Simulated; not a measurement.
# AlGaH (doublet): one geometry, many settings at distance Al1–H3 = 1.818 Å

What do other methods and options give for AlGaH (doublet) at this geometry, and how long do they take?

Program: an electronic-structure code, Gaussian basis. Level of theory: the settings change from run to run. These are calculated values, not measurements.

21 further runs of the same task are left out: 2 for a known fault of the program, 15 that didn't finish, 4 set aside as unsound or not needed.

## 1. The system

The geometry derives from a PBE0/def2-TZVP stationary point (not a proven minimum). One bond is set to the value named and the two fragments are kept rigid. No spin-orbit coupling is included. The filled d shell of Ga may be among the frozen orbitals whatever the setting's name suggests; the logs give the count.

3 atoms, charge 0, spin multiplicity 2.

Atoms are counted from 1 here; the program's logs count them from 0.

Bond lengths: Al1–Ga2 2.671 Å, Al1–H3 1.818 Å. Angles: Ga2–Al1–H3 180.0°.

## 2. CCSDT on ROHF/6-31G

in.yaml

```yaml
crystal:
  periodic: [false, false, false]
  atoms:
    - {symbol: Al, position_ang: [0.000000, 0.000000, 0.284167]}
    - {symbol: Ga, position_ang: [0.000000, 0.000000, -2.386333]}
    - {symbol: H, position_ang: [0.000000, 0.000000, 2.102167]}
basis:
  gaussian: {orbitals: 6-31G}
magnetization: {spin_polarized: false, initial_magnetization: 1}
correlation: {method: ccsdt, electrons: outside_noble_gas}
output: {forces: true}
```

The run is started by

```
$ dft run in.yaml --threads 1 --pin off --events-out ev --progress --plain --max-ram 2393MiB
```

Standard output, cut to the lines that bear on the results:

```text
Functional definition: HF
  name "HF"
  cite "Fock, Z. Phys. 61, 126 (1930) doi:10.1007/BF01340294"
  parent pbe
[...]
723 factors; integrals over basis functions are off by at most 9.0e-8 eV
[...]
mean field -58921.62608281 eV, -2165.3298200307 hartree, gradient 1.5e-6 eV, S^2 0.750000; 7 other end points of the search recorded, 0 dependent functions left out
[...]
determinant -58921.62608281 eV, -2165.3298200307 hartree, with singles and doubles -58923.94057833 eV, -2165.4148761723 hartree
determinant -58919.36984645 eV, -2165.2469048738 hartree, with singles and doubles -58922.14887890 eV, -2165.3490324327 hartree
determinant -58919.30692885 eV, -2165.2445926947 hartree, with singles and doubles -58921.85604497 eV, -2165.3382709843 hartree
determinant -58919.17998565 eV, -2165.2399276181 hartree, with singles and doubles -58921.70799979 eV, -2165.3328304240 hartree
19 core orbitals not correlated: weight in the atoms' cores, before any rotation towards them, 0.999 or more for the frozen orbitals, at most 0.000 for the correlated occupied ones
reference -58921.62608281 eV, -2165.3298200307 hartree; 4, 3 occupied and 21, 22 virtual orbitals, 723 factors
second order -1.56702101 eV of doubles, -0.00947036 eV of singles
cycle   1  -2.03046530 eV  change   -4.5e-1 eV  update   8.6e-2
[...]
cycle  18  -2.40402852 eV  change   -3.1e-7 eV  update   4.0e-7
[...]
Total energy: -58924.03011133 eV, -2165.4181664493 hartree
Atom 0 at     0.000000     0.000000     0.284167 Å, force     0.000000    -0.000000     1.628526 eV/Å
Atom 1 at     0.000000     0.000000    -2.386333 Å, force    -0.000000     0.000000    -0.605579 eV/Å
Atom 2 at     0.000000     0.000000     2.102167 Å, force     0.000000    -0.000000    -1.022947 eV/Å
Dipole moment:     0.000000    -0.000000    -0.222053 e Å
```

Wall time 10 s (1 thread of Arm Neoverse V2, shared host).

From the report: correlation -2.4040 eV; T1 0.023; largest double amplitude 0.10.

## 3. NEVPT4(SD)(1,6)/6-31G

in.yaml: that of step 2 with these lines changed.

```diff
@@ -9,3 +9,2 @@
 magnetization: {spin_polarized: false, initial_magnetization: 1}
-correlation: {method: ccsdt, electrons: outside_noble_gas}
-output: {forces: true}
+correlation: {method: fic_nevpt4_sd, electrons: outside_noble_gas, active_space: {window: {electrons: 1, orbitals: 6}, states: [{multiplicity: 2, weights: [1, 0.5]}]}}
```

Same command.

Standard output, cut to the lines that bear on the results:

```text
Functional definition: HF
  name "HF"
  cite "Fock, Z. Phys. 61, 126 (1930) doi:10.1007/BF01340294"
  parent pbe
[...]
723 factors; integrals over basis functions are off by at most 9.0e-8 eV
[...]
mean field -58921.62608281 eV, -2165.3298200307 hartree, gradient 1.5e-6 eV, S^2 0.750000; 4 other end points of the search recorded, 0 dependent functions left out
reference -58921.62608281 eV, -2165.3298200307 hartree; 23, 22 occupied and 21, 22 virtual orbitals, 723 factors
state -58921.62591064 eV, -2165.3298137034 hartree
state -58921.62539838 eV, -2165.3297948783 hartree
state -58921.62591064 eV, -2165.3298137034 hartree; corrected -58923.86341149 eV, -2165.4120403430 hartree
state -58921.62539838 eV, -2165.3297948783 hartree; corrected -58923.86260939 eV, -2165.4120108666 hartree
WARN: 4 active orbitals are nearly empty or full. The corrections depend on them more than the energy does, and are more stable in an active space without them
Total energy: -58923.86314412 eV, -2165.4120305175 hartree
```

It took 2.4 s on 1 thread of Arm Neoverse V2, shared host.

From the report: 2 determinants; active occupations (of the averaged states) 0.67, 0.33, 0.00, 0.00, 0.00, 0.00. The report marks this result as in doubt.

## 4. CASSCF(9,7)/6-31G

in.yaml: that of step 3 with these lines changed.

```diff
@@ -9,2 +9,2 @@
 magnetization: {spin_polarized: false, initial_magnetization: 1}
-correlation: {method: fic_nevpt4_sd, electrons: outside_noble_gas, active_space: {window: {electrons: 1, orbitals: 6}, states: [{multiplicity: 2, weights: [1, 0.5]}]}}
+correlation: {active_space: {window: {electrons: 9, orbitals: 7}}}
```

Same command.

Standard output:

```text
Functional definition: HF
  name "HF"
  cite "Fock, Z. Phys. 61, 126 (1930) doi:10.1007/BF01340294"
  parent pbe
  exchange = exact_x
  correlation = 0
420 factors; integrals over basis functions are off by at most 2.1e-4 eV
mean field evaluation 1: about -58921.0619 eV, gradient 7.1e0 eV
mean field evaluation 2: about -58921.0723 eV, gradient 7.1e0 eV
mean field evaluation 4: about -58921.5988 eV, gradient 1.4e0 eV
mean field evaluation 8: about -58921.6181 eV, gradient 2.9e-1 eV
mean field evaluation 16: about -58921.4834 eV, gradient 2.5e0 eV
mean field evaluation 32: about -58920.7674 eV, gradient 3.9e0 eV
mean field -58921.62601420 eV, -2165.3298175093 hartree, gradient 1.8e-6 eV, S^2 0.750000; 4 other end points of the search recorded, 0 dependent functions left out
reference -58921.62601420 eV, -2165.3298175093 hartree; 23, 22 occupied and 21, 22 virtual orbitals, 420 factors
state -58922.52603733 eV, -2165.3628927492 hartree
Total energy: -58922.52603733 eV, -2165.3628927492 hartree
```

Wall time 9.5 s (1 thread of Arm Neoverse V2, shared host).

From the report: 735 determinants; active occupations 2.00, 1.99, 1.97, 1.95, 1.00, 0.06, 0.04.

## 5. MRCISD+Q(7,7)/6-31G

in.yaml: that of step 4 with these lines changed.

```diff
@@ -9,2 +9,4 @@
 magnetization: {spin_polarized: false, initial_magnetization: 1}
-correlation: {active_space: {window: {electrons: 9, orbitals: 7}}}
+correlation: {method: fic_mrcisd_q, electrons: outside_noble_gas, active_space: {window: {electrons: 7, orbitals: 7}}}
+accuracy: high
+scf: {lower_state_search: full}
```

Same command.

Standard output, cut to the lines that bear on the results:

```text
Functional definition: HF
  name "HF"
  cite "Fock, Z. Phys. 61, 126 (1930) doi:10.1007/BF01340294"
  parent pbe
[...]
729 factors; integrals over basis functions are off by at most 1.4e-8 eV
[...]
mean field -58921.62608284 eV, -2165.3298200318 hartree, gradient 6.8e-8 eV, S^2 0.750000; 10 other end points of the search recorded, 0 dependent functions left out
reference -58921.62608284 eV, -2165.3298200318 hartree; 23, 22 occupied and 21, 22 virtual orbitals, 729 factors
state -58922.95992303 eV, -2165.3788377545 hartree
contracted CI cycle   1: correlation 0.00000000 eV, 0.0000000000 hartree, residual 5.35e0 eV
contracted CI cycle   2: correlation -0.90695561 eV, -0.0333300040 hartree, residual 1.79e0 eV
contracted CI cycle   3: correlation -1.00680218 eV, -0.0369992976 hartree, residual 6.53e-1 eV
[...]
contracted CI cycle   8: correlation -1.02300571 eV, -0.0375947663 hartree, residual 1.82e-2 eV
contracted CI cycle   9: correlation -1.02301399 eV, -0.0375950708 hartree, residual 7.44e-3 eV
contracted CI cycle  10: correlation -1.02301552 eV, -0.0375951269 hartree, residual 2.91e-3 eV
contracted CI cycle  11: correlation -1.02301574 eV, -0.0375951350 hartree, residual 1.15e-3 eV
contracted CI cycle  12: correlation -1.02301577 eV, -0.0375951363 hartree, residual 4.38e-4 eV
contracted CI cycle  13: correlation -1.02301578 eV, -0.0375951364 hartree, residual 1.57e-4 eV
contracted CI cycle  14: correlation -1.02301578 eV, -0.0375951364 hartree, residual 6.25e-5 eV
contracted CI cycle  15: correlation -1.02301578 eV, -0.0375951364 hartree, residual 2.41e-5 eV
contracted CI cycle  16: correlation -1.02301578 eV, -0.0375951364 hartree, residual 9.26e-6 eV
state -58922.95992303 eV, -2165.3788377545 hartree; corrected -58924.03765074 eV, -2165.4184435176 hartree
Total energy: -58924.03765074 eV, -2165.4184435176 hartree
```

It took 19 s on 1 thread of Arm Neoverse V2, shared host.

From the report: 600 determinants; active occupations 1.98, 1.96, 1.92, 0.98, 0.08, 0.05, 0.02.

## 6. All runs side by side

Where basis and cores are those of an earlier FCI/6-31G run (-58924.0352 eV), and the state is the same kind, the miss against it is given. † marks a result that the program doubts.

```csv
level,correlated,functions,energy (eV),from FCI (meV),time
CCSDT on ROHF/6-31G,outside noble gas,44,-58924.0301,5.1,10 s
"NEVPT4(SD)(1,6)/6-31G (mean of several states) †",outside noble gas,44,-58923.8631,,2.4 s
"CASSCF(9,7)/6-31G",,44,-58922.5260,1509.2,9.5 s
"MRCISD+Q(7,7)/6-31G",outside noble gas,44,-58924.0377,-2.4,19 s
```

## 7. Outcome

```
quantity                                                    value
    runs                                                        4
quickest  NEVPT4(SD)(1,6)/6-31G (mean of several states) †, 2.4 s
 slowest                                MRCISD+Q(7,7)/6-31G, 19 s
```

Total energies in different bases, with other cores or another treatment of relativity can't be set against each other. MRCISD+Q(7,7)/6-31G took 8 times as long as NEVPT4(SD)(1,6)/6-31G (mean of several states) †; the jobs differ in more than the method. Among the correlated runs with a miss given, it spans -2 to +5 meV. Hartree-Fock, CASSCF and CASCI lack dynamic correlation by design.
